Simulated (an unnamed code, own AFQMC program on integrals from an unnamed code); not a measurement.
# BGeH₂ (doublet): AFQMC on the coupled-cluster ladder, cc-pVDZ

Aim: compute BGeH₂ (doublet) with auxiliary-field quantum Monte Carlo on the same integrals as coupled cluster, and set the energies side by side.

The runs use the unnamed code, Gaussian basis, and an in-house AFQMC program on its integrals; all values are calculated; cc-pVDZ, frozen cores.

Plan: PBE (unrestricted); r2SCAN (unrestricted); PBE0 (unrestricted); B3LYP (unrestricted); wB97M-V (unrestricted); B2PLYP (unrestricted); CCSD(T) on UHF; CCSDT(Q) on UHF; Phaseless AFQMC, CISD trial on UHF; Phaseless AFQMC, single-determinant trial on UHF; Free-projection AFQMC, CISD trial on UHF.

1 further run of the same task is left out (it didn't finish).

**1. The system**

The geometry is a PBE0/def2-TZVP stationary point (not a proven minimum). No spin-orbit coupling is included. The filled d shell of Ge may be among the frozen orbitals whatever the setting's name suggests; the logs give the count.

4 atoms, charge 0, spin multiplicity 2.

Atoms are counted from 1 here; the program's logs count them from 0.

Bond lengths: Ge1–B2 1.885 Å, Ge1–H3 1.520 Å, Ge1–H4 1.520 Å. Angles: B2–Ge1–H3 120.2°, B2–Ge1–H4 120.2°, H3–Ge1–H4 119.5°.

**2. PBE (unrestricted)**

The input, in.yaml:

```yaml
crystal:
  periodic: [false, false, false]
  atoms:
    - {symbol: Ge, position_ang: [0.000000, 0.000000, -0.220401]}
    - {symbol: B, position_ang: [0.000000, 0.000000, 1.664781]}
    - {symbol: H, position_ang: [0.000000, 1.313392, -0.986177]}
    - {symbol: H, position_ang: [0.000000, -1.313392, -0.986177]}
basis:
  gaussian: {orbitals: cc-pVDZ}
magnetization: {spin_polarized: true, initial_magnetization: 1}
hamiltonian: {xc: {name: PBE}}
output: {orbitals: {seedname: orbitals}}
```

Launch:

```
$ dft run in.yaml --threads 1 --pin off --events-out ev --progress --plain --max-ram 1382MiB
```

Output:

```text
Functional definition: PBE
  name "PBE"
  cite "Perdew, Burke & Ernzerhof, Phys. Rev. Lett. 77, 3865 (1996) doi:10.1103/PhysRevLett.77.3865"
  parent pbe
  parameter kappa = 0.804
  parameter beta = 0.06672455060314922
  exchange = pbe_x(kappa = kappa, mu = beta*pi^2/3)
  correlation = pbe_c(beta = beta)
645 factors; their error is unknown
mean field evaluation 1: about -57209.4693 eV, gradient 1.2e1 eV
mean field evaluation 2: about -57202.0330 eV, gradient 2.8e1 eV
mean field evaluation 4: about -57211.0336 eV, gradient 3.1e0 eV
mean field evaluation 8: about -57211.1367 eV, gradient 1.5e-1 eV
mean field evaluation 16: about -57211.1217 eV, gradient 8.6e-5 eV
mean field evaluation 32: about -57209.9925 eV, gradient 5.9e0 eV
mean field evaluation 64: about -57210.8223 eV, gradient 7.1e-1 eV
mean field evaluation 96: about -57210.6380 eV, gradient 4.3e0 eV
mean field evaluation 128: about -57210.3085 eV, gradient 1.4e0 eV
mean field -57211.12172318 eV, -2102.4699442357 hartree, gradient 2.7e-6 eV, S^2 0.775976; 16 other end points of the search recorded, 0 dependent functions left out
reference -57211.12175336 eV, -2102.4699453447 hartree; 20, 19 occupied and 31, 32 virtual orbitals, 645 factors
Total energy: -57211.12175336 eV, -2102.4699453447 hartree
```

It took 11 s on 1 thread of Arm Neoverse V1, shared host.

From the report: ⟨S²⟩ of the determinant 0.776 (pure doublet: 0.75).

**3. r2SCAN (unrestricted)**

in.yaml, as its differences from that of step 2:

```diff
@@ -10,3 +10,2 @@
 magnetization: {spin_polarized: true, initial_magnetization: 1}
-hamiltonian: {xc: {name: PBE}}
-output: {orbitals: {seedname: orbitals}}
+hamiltonian: {xc: {name: r2SCAN}}
```

Same command.

Output, shortened:

```text
Functional definition: r2SCAN
  name "r2SCAN"
  cite "Furness, Kaplan, Ning, Perdew & Sun, J. Phys. Chem. Lett. 11, 8208 (2020) doi:10.1021/acs.jpclett.0c02405"
  cite "Furness, Kaplan, Ning, Perdew & Sun, J. Phys. Chem. Lett. 11, 9248 (2020) doi:10.1021/acs.jpclett.0c03077"
  parent r2scan
[...]
645 factors; their error is unknown
[...]
mean field -57220.22872737 eV, -2102.8046204666 hartree, gradient 9.9e-7 eV, S^2 0.859644; 21 other end points of the search recorded, 0 dependent functions left out
reference -57220.22873728 eV, -2102.8046208309 hartree; 20, 19 occupied and 31, 32 virtual orbitals, 645 factors
Total energy: -57220.22873728 eV, -2102.8046208309 hartree
```

Wall time 49 s (1 thread of Arm Neoverse V1, shared host).

From the report: ⟨S²⟩ of the determinant 0.860 (pure doublet: 0.75).

**4. PBE0 (unrestricted)**

in.yaml, as its differences from that of step 3:

```diff
@@ -10,2 +10,3 @@
 magnetization: {spin_polarized: true, initial_magnetization: 1}
-hamiltonian: {xc: {name: r2SCAN}}
+hamiltonian: {xc: {name: PBE0}}
+output: {orbitals: {seedname: orbitals}}
```

Launched as before.

Output, shortened:

```text
Functional definition: PBE0
  name "PBE0"
  cite "Adamo & Barone, J. Chem. Phys. 110, 6158 (1999) doi:10.1063/1.478522"
  cite "Perdew, Burke & Ernzerhof, Phys. Rev. Lett. 77, 3865 (1996) doi:10.1103/PhysRevLett.77.3865"
  parent pbe
[...]
546 factors; integrals over basis functions are off by at most 1.0e-3 eV
[...]
mean field -57212.77077384 eV, -2102.5305457299 hartree, gradient 4.4e-6 eV, S^2 0.808598; 7 other end points of the search recorded, 0 dependent functions left out
reference -57212.77079658 eV, -2102.5305465655 hartree; 20, 19 occupied and 31, 32 virtual orbitals, 546 factors
Total energy: -57212.77079658 eV, -2102.5305465655 hartree
```

Wall time 10 s (1 thread of Arm Neoverse V1, shared host).

From the report: ⟨S²⟩ of the determinant 0.809 (pure doublet: 0.75).

**5. B3LYP (unrestricted)**

in.yaml, as its differences from that of step 4:

```diff
@@ -10,3 +10,2 @@
 magnetization: {spin_polarized: true, initial_magnetization: 1}
-hamiltonian: {xc: {name: PBE0}}
-output: {orbitals: {seedname: orbitals}}
+hamiltonian: {xc: {name: B3LYP}}
```

Launched as before.

Output, shortened:

```text
Functional definition: B3LYP
  name "B3LYP"
  cite "Stephens, Devlin, Chabalowski & Frisch, J. Phys. Chem. 98, 11623 (1994) doi:10.1021/j100096a001"
  cite "Becke, Phys. Rev. A 38, 3098 (1988) doi:10.1103/PhysRevA.38.3098"
  cite "Lee, Yang & Parr, Phys. Rev. B 37, 785 (1988) doi:10.1103/PhysRevB.37.785"
  cite "Vosko, Wilk & Nusair, Can. J. Phys. 58, 1200 (1980) doi:10.1139/p80-159"
[...]
546 factors; integrals over basis functions are off by at most 1.0e-3 eV
[...]
mean field -57222.32620715 eV, -2102.8817014269 hartree, gradient 3.7e-6 eV, S^2 0.778127; 8 other end points of the search recorded, 0 dependent functions left out
reference -57222.32641268 eV, -2102.8817089801 hartree; 20, 19 occupied and 31, 32 virtual orbitals, 546 factors
Total energy: -57222.32641268 eV, -2102.8817089801 hartree
```

Run time: 9.5 s. Hardware: 1 thread of Arm Neoverse V1, shared host.

From the report: ⟨S²⟩ of the determinant 0.778 (pure doublet: 0.75).

**6. wB97M-V (unrestricted)**

in.yaml, as its differences from that of step 5:

```diff
@@ -10,2 +10,3 @@
 magnetization: {spin_polarized: true, initial_magnetization: 1}
-hamiltonian: {xc: {name: B3LYP}}
+hamiltonian: {xc: {name: wB97M-V}}
+output: {orbitals: {seedname: orbitals}}
```

The command is unchanged.

Output, shortened:

```text
Functional definition: wB97M-V
  name "wB97M-V"
  cite "Mardirossian & Head-Gordon, J. Chem. Phys. 144, 214110 (2016) doi:10.1063/1.4952647"
  cite "Becke, J. Chem. Phys. 107, 8554 (1997) doi:10.1063/1.475007"
  cite "Vydrov & Van Voorhis, J. Chem. Phys. 133, 244103 (2010) doi:10.1063/1.3521275"
  # Of w^i u^j: cxij and so on, Table III.
[...]
  gx(w, u) = 1 - cx + cx01*u + cx10*w
  gss(w, u) = css00 + css04*u^4 + css10*w + css20*w^2 + css43*w^4*u^3
  gos(w, u) = cos00 + cos10*w + (cos20 + cos21*u)*w^2 + (cos60 + cos61*u)*w^6
[...]
      + integral(e_c_pw_mod_opposite_spin*gos(b97_w_opposite, b97_u_opposite)) + vv10(b, c)
546 factors; integrals over basis functions are off by at most 1.0e-3 eV
168 factors; integrals over basis functions are off by at most 8.0e-6 eV
[...]
mean field -57217.13864724 eV, -2102.6910621165 hartree, gradient 7.8e-6 eV, S^2 0.797920; 5 other end points of the search recorded, 0 dependent functions left out
reference -57217.13868052 eV, -2102.6910633396 hartree; 20, 19 occupied and 31, 32 virtual orbitals, 546 factors
Total energy: -57217.13868052 eV, -2102.6910633396 hartree
```

Run time: 27 s. Hardware: 1 thread of Arm Neoverse V1, shared host.

From the report: ⟨S²⟩ of the determinant 0.798 (pure doublet: 0.75).

**7. B2PLYP (unrestricted)**

in.yaml, as its differences from that of step 6:

```diff
@@ -10,3 +10,3 @@
 magnetization: {spin_polarized: true, initial_magnetization: 1}
-hamiltonian: {xc: {name: wB97M-V}}
-output: {orbitals: {seedname: orbitals}}
+hamiltonian: {xc: {name: B2PLYP}}
+correlation: {electrons: outside_noble_gas}
```

The command is unchanged.

Output, shortened:

```text
Functional definition: B2PLYP
  name "B2PLYP"
  cite "Grimme, J. Chem. Phys. 124, 034108 (2006) doi:10.1063/1.2148954"
  cite "Becke, Phys. Rev. A 38, 3098 (1988) doi:10.1103/PhysRevA.38.3098"
  cite "Lee, Yang & Parr, Phys. Rev. B 37, 785 (1988) doi:10.1103/PhysRevB.37.785"
[...]
546 factors; integrals over basis functions are off by at most 1.0e-3 eV
[...]
mean field -57207.22286445 eV, -2102.3266638203 hartree, gradient 1.4e-6 eV, S^2 0.881245; 8 other end points of the search recorded, 0 dependent functions left out
15 core orbitals not correlated: weight in the atoms' cores, before any rotation towards them, 0.999 or more for the frozen orbitals, at most 0.001 for the correlated occupied ones
reference -57207.22299580 eV, -2102.3266686471 hartree; 5, 4 occupied and 31, 32 virtual orbitals, 546 factors
second order -4.92575921 eV of doubles, -0.00000000 eV of singles
Total energy: -57208.55295079 eV, -2102.3755435915 hartree
```

It took 11 s on 1 thread of Arm Neoverse V1, shared host.

From the report: ⟨S²⟩ of the determinant 0.881 (pure doublet: 0.75).

**8. CCSD(T) on UHF**

in.yaml, as its differences from that of step 7:

```diff
@@ -10,3 +10,2 @@
 magnetization: {spin_polarized: true, initial_magnetization: 1}
-hamiltonian: {xc: {name: B2PLYP}}
-correlation: {electrons: outside_noble_gas}
+correlation: {method: ccsd_t, electrons: outside_noble_gas, hamiltonian_folder: ham}
```

Same command.

Output, shortened:

```text
Functional definition: HF
  name "HF"
  cite "Fock, Z. Phys. 61, 126 (1930) doi:10.1007/BF01340294"
  parent pbe
[...]
546 factors; integrals over basis functions are off by at most 1.0e-3 eV
[...]
mean field -57171.61093166 eV, -2101.0179494288 hartree, gradient 2.7e-6 eV, S^2 1.227629; 24 other end points of the search recorded, 0 dependent functions left out
determinant -57171.61093166 eV, -2101.0179494288 hartree, with singles and doubles -57176.17177715 eV, -2101.1855574091 hartree
determinant -57171.52878829 eV, -2101.0149307158 hartree, with singles and doubles -57175.88813156 eV, -2101.1751336261 hartree
determinant -57171.41495359 eV, -2101.0107473677 hartree, with singles and doubles -57175.46490162 eV, -2101.1595802124 hartree
determinant -57171.11610627 eV, -2100.9997649313 hartree, with singles and doubles -57175.96680813 eV, -2101.1780249364 hartree
[...]
determinant -57168.72971887 eV, -2100.9120668117 hartree, with singles and doubles -57173.53796603 eV, -2101.0887666356 hartree
determinant -57171.61093166 eV, -2101.0179494288 hartree, with singles and doubles -57176.18854711 eV, -2101.1861736938 hartree
determinant -57171.52878829 eV, -2101.0149307158 hartree, with singles and doubles -57175.95262874 eV, -2101.1775038536 hartree
determinant -57171.11610627 eV, -2100.9997649313 hartree, with singles and doubles -57175.96738615 eV, -2101.1780461783 hartree
15 core orbitals not correlated: weight in the atoms' cores, before any rotation towards them, 0.999 or more for the frozen orbitals, at most 0.001 for the correlated occupied ones
reference -57171.61093166 eV, -2101.0179494288 hartree; 5, 4 occupied and 31, 32 virtual orbitals, 546 factors
second order -3.41340992 eV of doubles, -0.00000000 eV of singles
cycle   1  -4.57761462 eV  change    8.3e-7 eV  update   1.4e-6
perturbative correction -0.18959361 eV, -0.0069674365 hartree
Total energy: -57176.37813989 eV, -2101.1931410999 hartree
```

Wall time 27 s (1 thread of Arm Neoverse V1, shared host).

From the report: ⟨S²⟩ of the determinant 1.228 (pure doublet: 0.75); correlation -4.7672 eV; T1 0.071; largest double amplitude 0.17.

This run also writes the integrals to the folder ham.

[end of part 1 of 2]
